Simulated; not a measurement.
# Ti3Al5Ni2: further runs on a relaxed guess

Aim: for this structure of Ti3Al5Ni2, compute bands, density of states and charges, tighten the relaxation and test it by its phonons.

Computed with an electronic-structure code (DFT PBE, scalar-relativistic, plane waves, PAW, unless a step's input says otherwise).

1 further run of the same task is left out (it didn't finish).

## 1. The system as given

It takes space group P4/mmm (No. 123, tetragonal). The conventional cell has a = 2.853 Å, b = 2.853 Å, c = 17.875 Å, α = 90.00°, β = 90.00°, γ = 90.00°. Around Ti (site symmetry 4mm) lie 8 Al at 2.83 to 2.85 Å and 4 Ti at 2.85 Å. Ti (site symmetry 4/mmm) is surrounded by 8 Al at 2.83 Å and 4 Ti at 2.85 Å. Al (site symmetry 4mm) is surrounded by 4 Ni at 2.50 Å and 4 Ti at 2.83 Å and 5 Al at 2.85 to 2.95 Å. Al (site symmetry 4/mmm) is surrounded by 4 Al at 2.85 Å and 8 Ti at 2.85 Å. Ni (site symmetry 4mm) has 8 Al at 2.50 Å and 4 Ni at 2.85 Å as nearest neighbours.

As a file:

```cif
data_structure
_symmetry_space_group_name_H-M 'P4/mmm'
_symmetry_Int_Tables_number 123
_cell_length_a 2.8531
_cell_length_b 2.8531
_cell_length_c 17.8751
_cell_angle_alpha 90.000
_cell_angle_beta 90.000
_cell_angle_gamma 90.000
_cell_volume 145.51
loop_
_atom_site_label
_atom_site_type_symbol
_atom_site_symmetry_multiplicity
_atom_site_Wyckoff_symbol
_atom_site_fract_x
_atom_site_fract_y
_atom_site_fract_z
_atom_site_occupancy
Ti1 Ti 2 g 0.00000 0.00000 0.61300 1
Ti2 Ti 1 a 0.00000 0.00000 0.00000 1
Al1 Al 2 h 0.50000 0.50000 0.72395 1
Al2 Al 2 h 0.50000 0.50000 0.88878 1
Al3 Al 1 d 0.50000 0.50000 0.50000 1
Ni1 Ni 2 g 0.00000 0.00000 0.80631 1
```

The cell was relaxed beforehand at this level, from a generated guess; it is a trial structure. At a tolerance of 0.05 Å it has space group P4/mmm (No. 123); it has 14.55 Å³/atom, an uncorrected energy of -0.52 eV/atom over the elements.

## 2. Static run: bands, density of states and charges

input.yaml reads:

```yaml
crystal:
  lattice:
    - [2.8531205435, 0.0, 0.0]
    - [0.0, 2.8531205435, 0.0]
    - [0.0, 0.0, 17.8751338224]
  atoms:
    - { symbol: Ti, position: [0.0, 0.0, 0.6130017922] }
    - { symbol: Ti, position: [0.0, 0.0, 0.0] }
    - { symbol: Ti, position: [0.0, 0.0, 0.3869982078] }
    - { symbol: Al, position: [0.5, 0.5, 0.7239459143] }
    - { symbol: Al, position: [0.5, 0.5, 0.8887836906] }
    - { symbol: Al, position: [0.5, 0.5, 0.1112163094] }
    - { symbol: Al, position: [0.5, 0.5, 0.2760540857] }
    - { symbol: Al, position: [0.5, 0.5, 0.5] }
    - { symbol: Ni, position: [0.0, 0.0, 0.8063116328] }
    - { symbol: Ni, position: [0.0, 0.0, 0.1936883672] }
basis:
  ecutwfc: 420
kpoints:
  mp_grid: { grid: [14, 14, 2] }
  band_path:
    path:
      - [[0.0, 0.0, 0.0], [0.0, 0.5, 0.0], [0.5, 0.5, 0.0], [0.0, 0.0, 0.0], [0.0, 0.0, 0.5], [0.0, 0.5, 0.5], [0.5, 0.5, 0.5], [0.0, 0.0, 0.5]]
      - [[0.0, 0.5, 0.0], [0.0, 0.5, 0.5]]
      - [[0.5, 0.5, 0.0], [0.5, 0.5, 0.5]]
    npoints: 14
hamiltonian:
  xc: pbe
scf:
  occupations: { method: gaussian, width: 0.1 }
  n_extra_bands: 25
output:
  forces: true
  stress: true
  eigenvalues: true
  populations: true
  dos: { projected: true, de: 0.02, nscf_kmesh: { grid: [17, 17, 3] } }
  bader: true
  write_density: true
  write_potential: true
  elf: true
  volumetric_format: npy
```

On the command line:

```
$ dft run input.yaml --threads 1 --pin off --max-ram 2560MiB --backend cpu --events-out ev --progress --plain --runs-dir out
```

The program printed:

```text
Warning: RAYON_NUM_THREADS=1 ignored (pool sized by the plan → 1); use --threads N
scf.n_extra_bands = 25 over 44 filled bands (N_el = 87.0): the run solves 69 bands
Engine: dft, aarch64-unknown-linux-gnu
Pseudopotentials: kind: paw
Pseudopotential: Ti, paw, valence charge 12, recommended cutoff 420 eV (normal), Ti.paw
Pseudopotential: Al, paw, valence charge 3, recommended cutoff 420 eV (normal), Al.paw
Pseudopotential: Ni, paw, valence charge 18, recommended cutoff 420 eV (normal), Ni.paw
Functional definition: PBE
  parameter kappa = 0.804
  parameter beta = 0.06672455060314922
  exchange = pbe_x(kappa = kappa, mu = beta*pi^2/3)
  correlation = pbe_c(beta = beta)
Crystal: 10 atoms, lattice volume = 145.509 Å³
Basis set: ecut = 420 eV, 2863 PW (Γ), exchange–correlation on 40×40×240 points (8 copies of the dense FFT grid, shifted against one another)
Bands: 69, of which v1, the nominal top of the filled ones, is band 44 counted from 1 (43 counted from 0)
Symmetry: 16 space group operations
Space group: P4/mmm (ITA 123), of the structure as read, at distance tolerance 5.3e-5 Å
k-points: 72 of 392
Non-local potential: Ti, projectors of the file, l = 0: 3, l = 1: 2, l = 2: 3, l = 3: 1
Non-local potential: Al, projectors of the file, l = 0: 2, l = 1: 2, l = 2: 1
Non-local potential: Ni, projectors of the file, l = 0: 3, l = 1: 2, l = 2: 3, l = 3: 1
PAW form: soft (Blöchl's): semilocal exchange-correlation on the pseudo side does not see the compensation charge
PAW one-centre angular grid: Ti, 590 points (default); XC on 64 Gauss nodes
PAW one-centre angular grid: Al, 110 points (default); XC on 64 Gauss nodes
PAW one-centre angular grid: Ni, 590 points (default); XC on 64 Gauss nodes
Initial density: superposition of atomic densities (neutral atoms: chi_scale 0, normalization atom), corrected by the library's trained network
Initial wavefunctions: pseudopotential atomic-orbital guess
Functional: x = pbe(κ = 0.804, μ = 0.2195149727645171), c = pbe(β = 0.06672455060314922)
SCF iter   1: F=—  HF=-21871.198224 eV  |F-HF|=—  |Δ(HF+E_count)|=         —  Δρ=9.94e-3  dr2=5.64e-1  ethr=1.77e-3  ⟨swp⟩=5.4  Hψ=19697  notcnv=0  defer=338
preconditioner: auto → Kerker (q_TF=auto, 2.504 Å⁻¹)  [metal: Δε(μ)=0.007 eV  Ē_g=7.046 eV  σ=0.100 eV  W_gap=0.04  n_scr=42 (ndim 8)  ℏωp=21.1 eV  f_vac=0.000  D(μ)=5.11/eV (n_scr^D=42)]
SCF iter   2: F=—  HF=-21871.182990 eV  |F-HF|=—  |Δ(HF+E_count)|=   1.52e-2  Δρ=5.45e-3  dr2=2.08e-1  ethr=6.48e-4  ⟨swp⟩=1.0  Hψ=5760  notcnv=0  defer=425
SCF iter   3: F=—  HF=-21871.173957 eV  |F-HF|=—  |Δ(HF+E_count)|=   9.03e-3  Δρ=7.99e-4  dr2=7.46e-3  ethr=2.39e-4  ⟨swp⟩=1.1  Hψ=3793  notcnv=0  defer=425
SCF iter   4: F=—  HF=-21871.173536 eV  |F-HF|=—  |Δ(HF+E_count)|=   4.21e-4  Δρ=4.38e-4  dr2=5.41e-4  ethr=8.57e-6  ⟨swp⟩=1.3  Hψ=3958  notcnv=0  defer=425
SCF iter   5: F=—  HF=-21871.173494 eV  |F-HF|=—  |Δ(HF+E_count)|=   4.20e-5  Δρ=2.27e-4  dr2=8.94e-5  ethr=6.22e-7  ⟨swp⟩=2.0  Hψ=5007  notcnv=0  defer=425
SCF iter   6: F=—  HF=-21871.173630 eV  |F-HF|=—  |Δ(HF+E_count)|=   1.36e-4  Δρ=4.40e-5  dr2=1.72e-5  ethr=1.03e-7  ⟨swp⟩=2.0  Hψ=4884  notcnv=0  defer=430
SCF iter   7: F=—  HF=-21871.173629 eV  |F-HF|=—  |Δ(HF+E_count)|=   1.21e-6  Δρ=1.17e-5  dr2=4.85e-7  ethr=1.97e-8  ⟨swp⟩=1.8  Hψ=4390  notcnv=0  defer=430
SCF iter   8: F=-21871.173629 eV  HF=-21871.173629 eV  |F-HF|=3.23e-8  |Δ(HF+E_count)|=   9.03e-8  Δρ=2.52e-6  dr2=3.58e-8  ethr=1.15e-10  ⟨swp⟩=14.8  Hψ=33579  notcnv=0
SCF 1 converged in 8 iterations: F = -21871.173629 eV  dr2 = 3.58e-8
NSCF: frozen V_eff on 129 k-points
NSCF: frozen V_eff on 90 k-points
SCF converged after 8 iterations
Free energy (F): -21871.173629 eV
Harris-Foulkes:  -21871.173629 eV  (|F-HF|=3.23e-8)
Internal energy: -21871.146777 eV  (E = F + TS)
E sigma→0 (E₀):  -21871.160203 eV
Entropy (-TS):   -0.026852 eV (-2.685 meV/atom)
Fermi energy:    11.939794 eV
--- Per-component energies (eV) ---
  E_band       = -1208.909191
  E_kinetic    = 1510.604637
  E_local      = -14363.440852  (includes V_loc(G=0)·N_el)
  E_nonlocal   = 1352.693659
  E_hartree    = 6311.389165
  E_xc         = -665.555230
  E_vxc        = -735.789437  (∫ρ·V_xc dr)
  E_paw        = -8747.265472  (= ΣΔE_a)
  E_vpaw       = -1595.757834  (= ΣTr[D̂ρ^β])
  E_aug_tail   = 0.001350  (compensation charges beyond the density's cutoff)
  E_ewald      = -7269.574032
  E_smearing   = -0.026852  (= −TS)
  E_closure    = 0.000000  (closes the sum)
  Σ components = -21871.173629   (vs F -21871.173629, Δ=0.00e0)
--- Forces (eV/Å), atoms counted from 1 ---
  atom   1  Ti    -0.00000000     0.00000000    -0.00082005
  atom   2  Ti    -0.00000000     0.00000000     0.00000000
  atom   3  Ti    -0.00000000     0.00000000     0.00082005
  atom   4  Al     0.00000000     0.00000000     0.00010935
  atom   5  Al    -0.00000000     0.00000000     0.00196546
  atom   6  Al    -0.00000000     0.00000000    -0.00196546
  atom   7  Al     0.00000000     0.00000000    -0.00010935
  atom   8  Al     0.00000000     0.00000000     0.00000000
  atom   9  Ni     0.00000000     0.00000000    -0.00116505
  atom  10  Ni     0.00000000     0.00000000     0.00116505
  max |Σ_I F_I| component: 8.67e-19 eV/Å
--- Stress (GPa, compression-positive) ---
        0.009697       0.000000       0.000000
        0.000000       0.009697       0.000000
        0.000000       0.000000       0.047731
  P = ⅓ Tr σ = 0.0224 GPa (0.224 kbar)
--- Band table (eV; the first three rows and the last of 72) ---
  k-point 0: bands = ["-91.3422", "-91.3422", "-51.7849", "-51.7849", "-51.7266", "-51.7266", "-51.7266", "-51.7266", "-44.6862", "-44.6858", "-44.6500", "-21.1113", "-21.1023", "-21.0729", "-20.6691", "-20.6691", "-20.6688", "-20.6688", "-20.6347", "-20.6347", "1.7276", "1.8899", "3.2442", "4.0973", "4.2407", "6.6367", "6.8899", "8.4954", "8.9834", "8.9862", "9.1711", "9.5256", "10.0899", "10.0899", "10.0932", "10.0932", "10.5505", "10.5506", "11.1390", "11.2022", "11.2318", "11.2469", "11.9664", "12.3620", "13.5596", "13.7014", "13.7014", "13.7034", "13.8038", "13.8038", "13.8961", "13.8961", "15.1345", "15.1424", "15.1653", "18.7402", "18.7402", "18.8183", "19.0653", "19.0653", "19.7927", "19.9102", "20.2193", "20.3978", "20.4235", "20.4849", "20.4849", "20.5571", "20.6892"]
  k-point 1: bands = ["-91.3422", "-91.3422", "-51.7849", "-51.7849", "-51.7266", "-51.7266", "-51.7266", "-51.7266", "-44.6862", "-44.6858", "-44.6500", "-21.1113", "-21.1022", "-21.0729", "-20.6691", "-20.6691", "-20.6688", "-20.6688", "-20.6347", "-20.6347", "1.7424", "1.8678", "3.3706", "3.7139", "4.5907", "6.1965", "7.4856", "8.1579", "8.9835", "8.9862", "9.2333", "9.5268", "10.0899", "10.0899", "10.0932", "10.0932", "10.5505", "10.5506", "11.1394", "11.2010", "11.2326", "11.5034", "11.6791", "12.4286", "13.5923", "13.6583", "13.6988", "13.6988", "13.8103", "13.8103", "13.8921", "13.8921", "15.1345", "15.1424", "15.1653", "18.7857", "18.7857", "18.9913", "18.9913", "19.1444", "19.5533", "19.7911", "19.9115", "20.2190", "20.5635", "20.6830", "20.6940", "20.6940", "20.9870"]
  k-point 2: bands = ["-91.3421", "-91.3421", "-51.7848", "-51.7848", "-51.7278", "-51.7278", "-51.7265", "-51.7265", "-44.6836", "-44.6833", "-44.6474", "-21.1085", "-21.0996", "-21.0702", "-20.6912", "-20.6909", "-20.6673", "-20.6670", "-20.6568", "-20.6328", "1.8237", "1.9837", "3.3391", "4.1790", "4.3199", "6.7224", "6.9768", "8.5507", "8.9943", "8.9971", "9.2172", "9.5708", "10.0452", "10.0788", "10.0968", "10.1000", "10.5129", "10.5129", "11.1778", "11.1970", "11.2461", "11.2805", "11.9734", "12.3149", "13.3307", "13.3526", "13.7231", "13.8246", "13.8310", "13.8331", "13.9145", "14.2954", "15.0373", "15.0494", "15.0688", "17.6363", "17.8769", "18.8204", "18.8670", "19.0171", "19.1825", "19.3657", "19.4583", "20.3550", "20.3991", "20.6067", "21.1764", "21.2845", "21.7493"]
  k-point 71: bands = ["-91.3389", "-91.3389", "-51.7806", "-51.7806", "-51.7496", "-51.7496", "-51.7496", "-51.7496", "-44.5846", "-44.5843", "-44.5482", "-21.0423", "-21.0423", "-21.0415", "-21.0415", "-21.0085", "-21.0085", "-21.0056", "-20.9999", "-20.9682", "7.2406", "7.2709", "8.4572", "8.4572", "8.5408", "8.5408", "8.8553", "9.0303", "9.2348", "9.4565", "9.4565", "9.5928", "9.6878", "9.8463", "9.8463", "10.2475", "10.2475", "11.0486", "11.0486", "11.6201", "11.6201", "11.6796", "11.6796", "11.8523", "12.2039", "12.8083", "13.3674", "13.3674", "13.7645", "13.7645", "13.8950", "13.9510", "14.2259", "14.3491", "14.8098", "15.4089", "15.4231", "15.4231", "15.7792", "15.9090", "16.0015", "16.0028", "16.0344", "16.6217", "16.8139", "16.8139", "17.3985", "17.9430", "18.1538"]
--- Löwdin populations: 10 sites ---
  site symbol       q [e]
     0     Ti     11.4966
     1     Ti     11.5143
     2     Ti     11.4966
     3     Al      3.3684
     4     Al      3.3616
     5     Al      3.3616
     6     Al      3.3684
     7     Al      3.4260
     8     Ni     17.4983
     9     Ni     17.4983
  spilling = 0.007010 (of n_electrons = 87.000000)
--- Bader charges: 10 sites ---
  site symbol  charge [e]  shift [e]
     0     Ti      0.6690     0.0004
     1     Ti      0.6631     0.0003
     2     Ti      0.6690     0.0004
     3     Al      0.5795     0.0001
     4     Al      0.5820     0.0001
     5     Al      0.5821     0.0001
     6     Al      0.5795     0.0001
     7     Al     -0.6704     0.0003
     8     Ni     -1.8269     0.0002
     9     Ni     -1.8269     0.0002
  estimated error of the sums over rays = 5.8e-4 e
```

It took 2.8 min on 1 thread of Arm Neoverse V2, shared host; peak memory 1 GiB.

Per atom:

```
atom  Löwdin electrons  Bader charge (e)  Bader volume (Å³)
 Ti1             11.50             +0.67               13.5
 Ti2             11.51             +0.66               13.5
 Ti3             11.50             +0.67               13.5
 Al4              3.37             +0.58               12.2
 Al5              3.36             +0.58               12.2
 Al6              3.36             +0.58               12.2
 Al7              3.37             +0.58               12.2
 Al8              3.43             -0.67               19.2
 Ni9             17.50             -1.83               18.5
Ni10             17.50             -1.83               18.5
```

The Löwdin counts miss 0.61 of the 87 electrons, which the atomic orbitals do not span, so they are no charges.

bands.tsv at the labelled points (eV, zero at the Fermi level; the bands nearest the Fermi level):

```
point  band 40  band 41  band 42  band 43  band 44  band 45  band 46  band 47
    Γ    -0.74    -0.71    -0.69     0.03     0.42     1.62     1.76     1.76
    X    -1.71    -1.41    -0.96    -0.94    -0.50    -0.38    -0.32     1.67
    M    -0.76    -0.76    -0.16     0.38     0.38     0.41     0.78     0.78
    Γ    -0.74    -0.71    -0.69     0.03     0.42     1.62     1.76     1.76
    Z    -0.74    -0.71    -0.44    -0.26     0.49     1.65     1.72     1.76
    R    -1.71    -1.41    -1.21    -0.68    -0.55    -0.38    -0.32     1.46
    A    -0.32    -0.32    -0.26    -0.26    -0.09     0.26     0.87     1.43
    Z    -0.74    -0.71    -0.44    -0.26     0.49     1.65     1.72     1.76
    X    -1.71    -1.41    -0.96    -0.94    -0.50    -0.38    -0.32     1.67
    R    -1.71    -1.41    -1.21    -0.68    -0.55    -0.38    -0.32     1.46
    M    -0.76    -0.76    -0.16     0.38     0.38     0.41     0.78     0.78
    A    -0.32    -0.32    -0.26    -0.26    -0.09     0.26     0.87     1.43
```

States per cell in windows of 1 eV, from dos.tsv and pdos.tsv (zero at the Fermi level):

```
from  to  total  Ti 3d  Al 3s  Al 3p  Ni 3d
  -8  -7   1.72   0.04   0.70   0.56   0.03
  -7  -6   2.23   0.11   0.88   0.82   0.10
  -6  -5   2.75   0.23   0.89   0.96   0.41
  -5  -4   2.97   0.26   0.65   1.06   0.70
  -4  -3   5.78   0.51   0.36   2.07   2.37
  -3  -2  10.71   1.40   0.23   2.17   6.37
  -2  -1  10.88   2.14   0.19   2.04   6.11
  -1   0   8.33   4.46   0.15   1.37   1.95
   0   1   5.06   3.27   0.05   0.79   0.50
   1   2   9.64   7.19   0.19   1.05   0.31
   2   3   6.53   4.30   0.36   0.91   0.21
   3   4   5.60   2.08   1.23   1.27   0.31
   4   5   5.06   1.43   0.95   1.43   0.17
```

The solved bands begin to run out at 5.7 eV, so nothing above is shown.

Below -8 eV lie 42 or so more states.

Density in a lattice plane of the grid's cell (edges 2.85 and 17.88 Å, at 0.000 of the third edge), which holds Ti and Ni.

Ten even steps from ' ' (0.12 e/Å³) to '@' (53.91 e/Å³):
```
            
            
            
@@..      ..
            
            
            
..          
            
            
            
..          
            
            
            
@@..      ..
            
            
            
....      ..
```
Columns run along the first of these edges and rows up along the second, over one cell in 6 and 20 even steps from the bottom left corner. Atoms in the plane (fractional): Ti at (0.00, 0.61), Ti at (0.00, 0.00), Ti at (0.00, 0.39), Ni at (0.00, 0.81), Ni at (0.00, 0.19).

ELF in the same plane.

Ten even steps from '0' (0.00) to '9' (0.70):
```
323732
567876
324642
952425
235753
357875
852625
193439
115851
568986
115851
193439
852625
357875
235753
952425
324642
567876
323732
084448
```
Columns run along the first of these edges and rows up along the second, over one cell in 6 and 20 even steps from the bottom left corner. Atoms in the plane (fractional): Ti at (0.00, 0.61), Ti at (0.00, 0.00), Ti at (0.00, 0.39), Ni at (0.00, 0.81), Ni at (0.00, 0.19).

Both are smooth fields of the valence electrons: close to the nuclei they are not physical.

Outside the cores ELF peaks at 0.76 beside Al, off the lines to its neighbours, 1.2 Å from Al; 0.69 on the Al–Al line, 1.4 Å from Al.

[end of part 1 of 3]
